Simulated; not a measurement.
# NbH2: one candidate structure

Where does NbH2 go from the start given, structure reported for this formula (Fm-3m, No. 225)?

Computed with an electronic-structure code (DFT r2SCAN, scalar-relativistic, plane waves, PAW, unless a step's input says otherwise).

1 further run of the same task is left out (it didn't finish).

**1. The system as given**

It takes space group Fm-3m (No. 225, cubic). Conventional cell: a = 4.563 Å, b = 4.563 Å, c = 4.563 Å, α = 90.00°, β = 90.00°, γ = 90.00°. Nb (site symmetry m-3m) has 8 H at 1.98 Å as nearest neighbours. Around H (site symmetry -43m) lie 4 Nb at 1.98 Å.

Structure file:

```
Nb H
1.0
     0.00000    2.28150    2.28150
     2.28150    0.00000    2.28150
     2.28150    2.28150    0.00000
Nb H
1 2
Direct
  0.00000 0.00000 0.00000
  0.25000 0.25000 0.25000
  0.75000 0.75000 0.75000
```

**2. Probe: one point at the start**

Input file input.yaml:

```yaml
crystal:
  lattice:
    - [0.0, 2.2815, 2.2815]
    - [2.2815, 0.0, 2.2815]
    - [2.2815, 2.2815, 0.0]
  atoms:
    - { symbol: Nb, position: [0.0, 0.0, 0.0] }
    - { symbol: H, position: [0.25, 0.25, 0.25] }
    - { symbol: H, position: [0.75, 0.75, 0.75] }
basis:
  ecutwfc: 500
kpoints:
  mp_grid: { grid: [6, 6, 6] }
hamiltonian:
  xc: r2scan
scf:
  occupations: { method: gaussian, width: 0.1 }
  lower_state_search: "off"
output:
  forces: true
  stress: true
  eigenvalues: true
```

Launch:

```
dft run input.yaml --threads 1 --pin off --max-ram 2560MiB --backend cpu --events-out ev --progress --plain --runs-dir out
```

The log of the run:

```text
Warning: RAYON_NUM_THREADS=1 ignored (pool sized by the plan → 1); use --threads N
Engine: dft, aarch64-unknown-linux-gnu
Pseudopotentials: kind: paw
Pseudopotential: Nb, paw, valence charge 13, recommended cutoff 500 eV (meta_gga), Nb.paw
Pseudopotential: H, paw, valence charge 1, recommended cutoff 500 eV (meta_gga), H.paw
Functional definition: r2SCAN
  parameter k0 = 0.174
  parameter k1 = 0.065
  parameter a1 = 4.9479
  exchange = r2scan_x(k0 = k0, k1 = k1, a1 = a1)
  correlation = r2scan_c
Crystal: 3 atoms, lattice volume = 23.752 Å³
Basis set: ecut = 500 eV, 609 PW (Γ), exchange–correlation on 96×96×96 points (64 copies of the dense FFT grid, shifted against one another)
Bands: 12, of which v1, the nominal top of the filled ones, is band 8 counted from 1 (7 counted from 0)
Symmetry: 48 space group operations
Space group: Fm-3m (ITA 225), of the structure as read, at distance tolerance 2.9e-5 Å
k-points: 16 of 216
Non-local potential: Nb, projectors of the file, l = 0: 3, l = 1: 2, l = 2: 2, l = 3: 1
Non-local potential: H, projectors of the file, l = 0: 2, l = 1: 1
PAW form: soft (Blöchl's): semilocal exchange-correlation on the pseudo side does not see the compensation charge
PAW frozen core: Nb, regenerated for the run's functional (the file was generated under x = pbe(κ = 0.804, μ = 0.2195149727645171), c = pbe(β = 0.06672455060314922))
PAW one-centre angular grid: Nb, 590 points (default); XC on 160 Gauss nodes
PAW one-centre angular grid: H, 302 points (default); XC on 160 Gauss nodes
Initial density: superposition of atomic densities (neutral atoms: chi_scale 0, normalization atom), corrected by the library's trained network
Initial wavefunctions: pseudopotential atomic-orbital guess
Functional: x = r2scan, c = r2scan; τ floored in thin density (d = 2e-4 eV/Å³)
SCF iter   1: F=-4596.365557 eV  HF=-4596.377996 eV  |F-HF|=1.24e-2  |Δ(HF+E_count)|=         —  Δρ=8.87e-3  dr2=1.12e-2  dr2_τ=1.87e-2  ethr=1.77e-3  ⟨swp⟩=5.0  Hψ=1214  notcnv=0
preconditioner: auto → none  [insulator: Δε(μ)=0.397 eV  Ē_g=9.289 eV  σ=0.100 eV  W_gap=0.84  n_scr=8 (ndim 8)  ℏωp=20.2 eV  f_vac=0.000  D(μ)=0.81/eV (n_scr^D=8)  ε∞_Penn≈5.7]
SCF iter   2: F=-4596.369566 eV  HF=-4596.369315 eV  |F-HF|=2.51e-4  |Δ(HF+E_count)|=   8.68e-3  Δρ=3.54e-3  dr2=9.33e-4  dr2_τ=4.45e-4  ethr=7.45e-5  ⟨swp⟩=2.2  Hψ=514  notcnv=0  defer=6
SCF iter   3: F=-4596.369648 eV  HF=-4596.369558 eV  |F-HF|=8.97e-5  |Δ(HF+E_count)|=   2.44e-4  Δρ=1.33e-3  dr2=1.15e-4  dr2_τ=2.19e-5  ethr=6.22e-6  ⟨swp⟩=1.8  Hψ=267  notcnv=0  defer=6
SCF iter   4: F=-4596.369670 eV  HF=-4596.369665 eV  |F-HF|=4.74e-6  |Δ(HF+E_count)|=   1.07e-4  Δρ=1.04e-4  dr2=1.26e-6  dr2_τ=9.49e-8  ethr=7.68e-7  ⟨swp⟩=2.3  Hψ=296  notcnv=0  defer=6
SCF iter   5: F=-4596.369673 eV  HF=-4596.369673 eV  |F-HF|=4.04e-7  |Δ(HF+E_count)|=   8.05e-6  Δρ=2.93e-5  dr2=1.42e-7  dr2_τ=6.74e-9  ethr=8.40e-9  ⟨swp⟩=2.4  Hψ=320  notcnv=0  defer=6
SCF iter   6: F=-4596.369673 eV  HF=-4596.369673 eV  |F-HF|=3.13e-9  |Δ(HF+E_count)|=   5.65e-7  Δρ=4.53e-6  dr2=2.65e-9  dr2_τ=7.50e-10  ethr=6.67e-10  ⟨swp⟩=7.7  Hψ=926  notcnv=0
SCF 1 converged in 6 iterations: F = -4596.369673 eV  dr2 = 2.65e-9
SCF converged after 6 iterations
Free energy (F): -4596.369673 eV
Harris-Foulkes:  -4596.369673 eV  (|F-HF|=3.13e-9)
Internal energy: -4596.365646 eV  (E = F + TS)
E sigma→0 (E₀):  -4596.367660 eV
Entropy (-TS):   -0.004027 eV (-1.342 meV/atom)
Fermi energy:    14.995216 eV
--- Per-component energies (eV) ---
  E_band       = -116.218743
  E_kinetic    = 422.686836
  E_local      = -804.968281  (includes V_loc(G=0)·N_el)
  E_nonlocal   = 122.199917
  E_hartree    = 250.201070
  E_xc         = -188.772753
  E_vxc        = -263.349727  (∫ρ·V_xc dr)
  E_paw        = -3091.213605  (= ΣΔE_a)
  E_vpaw       = -109.241780  (= ΣTr[D̂ρ^β])
  E_aug_tail   = -0.000809  (compensation charges beyond the density's cutoff)
  E_vtau       = 16.051927  (kinetic-family band-sum trace: ∫τ·v_τ [+ j·A + Jᵃ·Aᵃ] dr)
  E_ewald      = -1306.305591
  E_core_change = -0.192431  (= ΣΔE_core)
  E_smearing   = -0.004027  (= −TS)
  E_closure    = 0.000000  (closes the sum)
  Σ components = -4596.369673   (vs F -4596.369673, Δ=0.00e0)
--- Forces (eV/Å), atoms counted from 1 ---
  atom   1  Nb    -0.00000000     0.00000000    -0.00000000
  atom   2  H     -0.00000000     0.00000000     0.00000000
  atom   3  H     -0.00000000     0.00000000     0.00000000
  max |Σ_I F_I| component: 2.60e-18 eV/Å
--- Stress (GPa, compression-positive) ---
       -2.234456       0.000000       0.000000
       -0.000000      -2.234456      -0.000000
       -0.000000       0.000000      -2.234456
  P = ⅓ Tr σ = -2.2345 GPa (-22.345 kbar)
--- Band table (eV; the first three rows and the last of 16) ---
  k-point 0: bands = ["-42.0919", "-17.1317", "-17.1317", "-17.1317", "3.9105", "13.7180", "13.8480", "13.8480", "13.8480", "16.5815", "16.5815", "28.0552"]
  k-point 1: bands = ["-42.0689", "-17.3199", "-17.1544", "-17.1544", "4.6494", "10.7435", "14.1733", "14.1733", "16.3795", "16.3795", "17.7182", "24.9593"]
  k-point 2: bands = ["-42.0225", "-17.6807", "-17.1995", "-17.1995", "6.0047", "9.4568", "14.2192", "14.2192", "17.0624", "17.0624", "20.3331", "23.3424"]
  k-point 15: bands = ["-41.9685", "-17.7248", "-17.4907", "-17.3760", "7.7416", "8.9667", "11.5504", "16.3195", "18.2286", "19.2541", "21.3261", "22.1612"]
```

Wall time 1.4 s (1 thread of Arm Neoverse V1, shared host); peak memory 0.31 GiB.

Read-out: pressure -2.2 GPa, largest force 0.00 eV/Å, gap on this mesh none (metal). By this gap the next run takes a mesh of 18×18×18.

[end of part 1 of 2]
